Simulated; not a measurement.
**Cd: what changed settings do**

The task: vary one input for Cd at random, run each variation, and where one fails, undo its changes one group at a time.

Method: DFT PBE, scalar-relativistic, plane waves, PAW for the reference; the trials change it, as their inputs show.

5 further runs of the same task are left out: 5 set aside as unsound or not needed.

## (1) The system as given

The structure is hexagonal, space group P6_3/mmc (No. 194). Conventional cell: a = 2.979 Å, b = 2.979 Å, c = 5.618 Å, α = 90.00°, β = 90.00°, γ = 120.00°. Around Cd (site symmetry -6m2) lie 12 Cd at 2.98 to 3.29 Å.

Structure file:

```
Cd
1.0
     2.97887    0.00000    0.00000
    -1.48944    2.57978    0.00000
     0.00000    0.00000    5.61765
Cd
2
Direct
  0.33333 0.66667 0.25000
  0.66667 0.33333 0.75000
```

Source of the structure: the Crystallography Open Database. It is taken as it stands there.

## (2) The reference input

File input.yaml:

```yaml
crystal:
  lattice:
    - [2.9788725081, 0.0, 0.0]
    - [-1.489436254, 2.5797792666, 0.0]
    - [0.0, 0.0, 5.61765]
  atoms:
    - { symbol: Cd, position: [0.3333333333, 0.6666666667, 0.25] }
    - { symbol: Cd, position: [0.6666666667, 0.3333333333, 0.75] }
basis:
  ecutwfc: 420
kpoints:
  mp_grid: { grid: [6, 6, 4] }
hamiltonian:
  xc: pbe
scf:
  occupations: { method: gaussian, width: 0.1 }
output:
  forces: true
  stress: true
  eigenvalues: true
```

Its results, from an earlier run: -8254.4293 eV/atom at zero smearing, pressure 3.93 GPa, largest force 0.000 eV/Å, no gap on the mesh, in 6 SCF cycles and 3.9 s.

These settings were drawn at random to show what each does; none of the numbers is a converged property of the crystal. Energies are extrapolated to zero smearing. Many trials also carry a cap on SCF cycles, which stays when other changes are undone.

## (3) Trial 1

Edit input.yaml of step 2 so:

```diff
@@ -11,3 +11,3 @@
 kpoints:
-  mp_grid: { grid: [6, 6, 4] }
+  mp_grid: { kspacing: 1.2 }
 hamiltonian:
@@ -16,2 +16,5 @@
   occupations: { method: gaussian, width: 0.1 }
+  mixing: { q_tf: 0.67 }
+  max_iter: 30
+  convergence: { dr2_threshold: "1e-5 eV" }
 output:
```

Command:

```sh
$ dft run input.yaml --threads 1 --pin off --max-ram 1331MiB --backend cpu --events-out ev --progress --plain --runs-dir out
```

The program printed (excerpt; [...] marks lines left out):

```text
Warning: scf.convergence.dr2_threshold = 1e-5 eV is looser than this run's default, which is 1e-7 eV or tighter. The error in the forces grows as the threshold's square root, so leave the key out unless less accurate forces are enough
Warning: output.stress: scf.convergence.dr2_threshold = 1e-5 eV is looser than the 2e-10 eV advised for a printed stress (1e-10 eV for each atom of the cell: 2). What an SCF threshold leaves in a stress goes as its square root, and in the free energy as the threshold itself, and one [...]
Warning: RAYON_NUM_THREADS=1 ignored (pool sized by the plan → 1); use --threads N
[...]
Pseudopotentials: kind: paw
Pseudopotential: Cd, paw, valence charge 20, recommended cutoff 420 eV (normal), Cd.paw
Functional definition: PBE
[...]
Crystal: 2 atoms, lattice volume = 43.171 Å³
Basis set: ecut = 420 eV, 835 PW (Γ), exchange–correlation on 40×40×80 points (8 copies of the dense FFT grid, shifted against one another)
Bands: 24, of which v1, the nominal top of the filled ones, is band 20 counted from 1 (19 counted from 0)
Symmetry: 24 space group operations
Space group: P63/mmc (ITA 194), of the structure as read, at distance tolerance 3.5e-5 Å
k-points: 3 of 9
[...]
SCF iter   1: F=—  HF=-16507.176961 eV  |F-HF|=—  |Δ(HF+E_count)|=         —  Δρ=1.32e-2  dr2=1.08e-1  ethr=1.77e-3  ⟨swp⟩=5.7  Hψ=284  notcnv=0
[...]
SCF iter   6: F=-16507.163683 eV  HF=-16507.163683 eV  |F-HF|=6.10e-9  |Δ(HF+E_count)|=   2.79e-7  Δρ=5.20e-6  dr2=3.81e-9  ethr=1.67e-9  ⟨swp⟩=4.0  Hψ=261  notcnv=0
[...]
SCF converged after 6 iterations
Free energy (F): -16507.163683 eV
[...]
E sigma→0 (E₀):  -16507.153696 eV
Entropy (-TS):   -0.019975 eV (-9.988 meV/atom)
Fermi energy:    14.874581 eV
[...]
--- Forces (eV/Å), atoms counted from 1 ---
  atom   1  Cd    -0.00000000    -0.00000000    -0.00000000
  atom   2  Cd     0.00000000     0.00000000     0.00000000
[...]
--- Stress (GPa, compression-positive) ---
        3.207677       0.000000      -0.000000
        0.000000       3.207677      -0.000000
        0.000000      -0.000000      39.141059
  P = ⅓ Tr σ = 15.1855 GPa (151.855 kbar)
--- Band table (eV) ---
  k-point 0: bands = ["-88.2136", "-88.2124", "-49.3228", "-49.3033", "-49.2075", "-49.2075", "-49.2054", "-49.2054", "4.9991", "5.2663", "5.6929", "5.6929", "5.7450", "5.7450", "5.8922", "6.1165", "6.1165", "6.3727", "6.3727", "11.6882", "11.7704", "25.0696", "28.6088", "29.4283"]
[...]
```

Run time: 2 s. Hardware: 1 thread of an x86-64 CPU, shared host; peak memory 0.27 GiB.

The run converges in 6 SCF iterations on 3 irreducible k-points: energy 852 meV per atom above the reference, pressure 15.19 GPa, no gap on the mesh. It warns that the SCF threshold is loose for the forces; that the typed SCF threshold is loose for the stress.

## (4) Trial 2

Edit input.yaml of step 2 so:

```diff
@@ -9,3 +9,3 @@
 basis:
-  ecutwfc: 420
+  ecutwfc: 180
 kpoints:
@@ -15,3 +15,6 @@
 scf:
-  occupations: { method: gaussian, width: 0.1 }
+  occupations: { method: fermi_dirac, width: "0.005 Ry" }
+  lower_state_search: "off"
+  mixing: { beta: 2 }
+  max_iter: 76
 output:
```

Command:

```sh
$ dft run input.yaml --threads 1 --pin off --max-ram 1331MiB --backend cpu --events-out ev --progress --plain --runs-dir out
```

The program printed:

```text
Error: invalid value for `scf.mixing.beta`: must be finite and in (0, 1]; got 2
```

It took 0.06 s on 1 thread, shared host; peak memory 0.04 GiB.

The program refuses the input.

## (5) Trial 2, with the mixing set back

Edit input.yaml of step 4 so:

```diff
@@ -17,3 +17,2 @@
   lower_state_search: "off"
-  mixing: { beta: 2 }
   max_iter: 76
```

Command:

```sh
$ dft run input.yaml --threads 1 --pin off --max-ram 1331MiB --backend cpu --events-out ev --progress --plain --runs-dir out
```

The program printed (excerpt; [...] marks lines left out):

```text
Warning: basis.ecutwfc = 180 eV is below the records' recommended 420 eV, and the density's cutoff is lower with it unless basis.ecutrho_ratio is high enough to keep the records' density cutoff: compare with a run at a higher cutoff
Warning: RAYON_NUM_THREADS=1 ignored (pool sized by the plan → 1); use --threads N
[...]
Pseudopotentials: kind: paw
Pseudopotential: Cd, paw, valence charge 20, recommended cutoff 420 eV (normal), Cd.paw
Functional definition: PBE
[...]
Crystal: 2 atoms, lattice volume = 43.171 Å³
Basis set: ecut = 180 eV, 247 PW (Γ), exchange–correlation on 30×30×50 points (8 copies of the dense FFT grid, shifted against one another)
Bands: 24, of which v1, the nominal top of the filled ones, is band 20 counted from 1 (19 counted from 0)
Symmetry: 24 space group operations
Space group: P63/mmc (ITA 194), of the structure as read, at distance tolerance 3.5e-5 Å
k-points: 21 of 144
[...]
SCF iter   1: F=—  HF=-16462.796208 eV  |F-HF|=—  |Δ(HF+E_count)|=         —  Δρ=2.73e-1  dr2=1.64e1  ethr=1.77e-3  ⟨swp⟩=3.4  Hψ=1728  notcnv=0
[...]
SCF iter   8: F=-16454.068722 eV  HF=-16454.068722 eV  |F-HF|=3.13e-10  |Δ(HF+E_count)|=   1.08e-7  Δρ=2.75e-6  dr2=2.64e-9  ethr=2.50e-10  ⟨swp⟩=3.0  Hψ=1335  notcnv=0
[...]
SCF converged after 8 iterations
Free energy (F): -16454.068722 eV
[...]
E sigma→0 (E₀):  -16454.064682 eV
Entropy (-TS):   -0.008080 eV (-4.040 meV/atom)
Fermi energy:    15.156858 eV
[...]
--- Forces (eV/Å), atoms counted from 1 ---
  atom   1  Cd    -0.00000000    -0.00000000    -0.00000000
  atom   2  Cd     0.00000000     0.00000000     0.00000000
[...]
--- Stress (GPa, compression-positive) ---
       -3.567372       0.000000       0.000000
        0.000000      -3.567372       0.000000
        0.000000       0.000000      22.797360
  P = ⅓ Tr σ = 5.2209 GPa (52.209 kbar)
--- Band table (eV; the first three rows and the last of 21) ---
  k-point 0: bands = ["-94.7827", "-94.5180", "-54.7979", "-54.7979", "-54.7609", "-54.7451", "-54.7451", "-54.1525", "3.0690", "3.1315", "3.1315", "3.5252", "3.5252", "3.9292", "4.3073", "4.3073", "4.9826", "4.9826", "5.9143", "11.9668", "12.2083", "25.6150", "28.8720", "29.9168"]
[...]
```

Wall time 2.5 s (1 thread of an x86-64 CPU, shared host); peak memory 0.27 GiB.

The run converges in 8 SCF iterations on 21 irreducible k-points: energy 27.40 eV per atom above the reference, pressure 5.22 GPa, no gap on the mesh. It warns that the cutoff lies under the recommended one.

## (6) Trial 3

Edit input.yaml of step 2 so:

```diff
@@ -11,3 +11,3 @@
 kpoints:
-  mp_grid: { grid: [6, 6, 4] }
+  mp_grid: { grid: [2, 5, 2] }
 hamiltonian:
```

Command:

```sh
$ dft run input.yaml --threads 1 --pin off --max-ram 1331MiB --backend cpu --events-out ev --progress --plain --runs-dir out
```

The program printed (excerpt; [...] marks lines left out):

```text
Warning: crystal.symmetry: narrowed to the stabiliser of the k-point mesh — unitary ops 24 → 4; excluded 20 operations that carry a point of the 2×5×2 mesh (shift [0, 0, 0]) off the mesh (the run samples exactly the mesh kpoints.mp_grid names, as under crystal.symmetry.detect: false, and [...]
Warning: RAYON_NUM_THREADS=1 ignored (pool sized by the plan → 1); use --threads N
[...]
Pseudopotentials: kind: paw
Pseudopotential: Cd, paw, valence charge 20, recommended cutoff 420 eV (normal), Cd.paw
Functional definition: PBE
[...]
Crystal: 2 atoms, lattice volume = 43.171 Å³
Basis set: ecut = 420 eV, 835 PW (Γ), exchange–correlation on 40×40×80 points (8 copies of the dense FFT grid, shifted against one another)
Bands: 24, of which v1, the nominal top of the filled ones, is band 20 counted from 1 (19 counted from 0)
Symmetry: 4 space group operations
k-points: 12 of 20
[...]
SCF iter   1: F=—  HF=-16508.572280 eV  |F-HF|=—  |Δ(HF+E_count)|=         —  Δρ=3.73e-3  dr2=4.68e-3  ethr=1.77e-3  ⟨swp⟩=5.5  Hψ=1098  notcnv=0
[...]
SCF iter   6: F=-16508.572191 eV  HF=-16508.572191 eV  |F-HF|=1.95e-9  |Δ(HF+E_count)|=   1.98e-8  Δρ=3.84e-6  dr2=5.02e-9  ethr=1.08e-10  ⟨swp⟩=2.3  Hψ=983  notcnv=0
[...]
SCF converged after 6 iterations
Free energy (F): -16508.572191 eV
[...]
E sigma→0 (E₀):  -16508.569102 eV
Entropy (-TS):   -0.006180 eV (-3.090 meV/atom)
Fermi energy:    14.630990 eV
[...]
--- Forces (eV/Å), atoms counted from 1 ---
  atom   1  Cd    -0.01766225    -0.08021820     0.00000000
  atom   2  Cd     0.01766225     0.08021820    -0.00000000
[...]
--- Stress (GPa, compression-positive) ---
       18.726093      -2.621414      -0.000000
       -2.621414      -6.929762      -0.000000
       -0.000000      -0.000000      -4.012628
  P = ⅓ Tr σ = 2.5946 GPa (25.946 kbar)
--- Band table (eV; the first three rows and the last of 12) ---
  k-point 0: bands = ["-88.4316", "-88.4304", "-49.4896", "-49.4777", "-49.4757", "-49.4703", "-49.4354", "-49.4334", "4.7981", "5.0637", "5.4207", "5.4279", "5.4717", "5.4792", "5.8351", "5.9401", "5.9645", "6.1909", "6.2162", "11.6617", "11.6719", "25.0280", "28.4231", "29.3865"]
[...]
```

Wall time 2.6 s (1 thread of an x86-64 CPU, shared host); peak memory 0.29 GiB.

The run converges in 6 SCF iterations on 12 irreducible k-points: energy 145 meV per atom above the reference, pressure 2.59 GPa, largest force 0.082 eV/Å, no gap on the mesh. It warns that the mesh lowers the symmetry.

(Continued in part 2 of 2.)
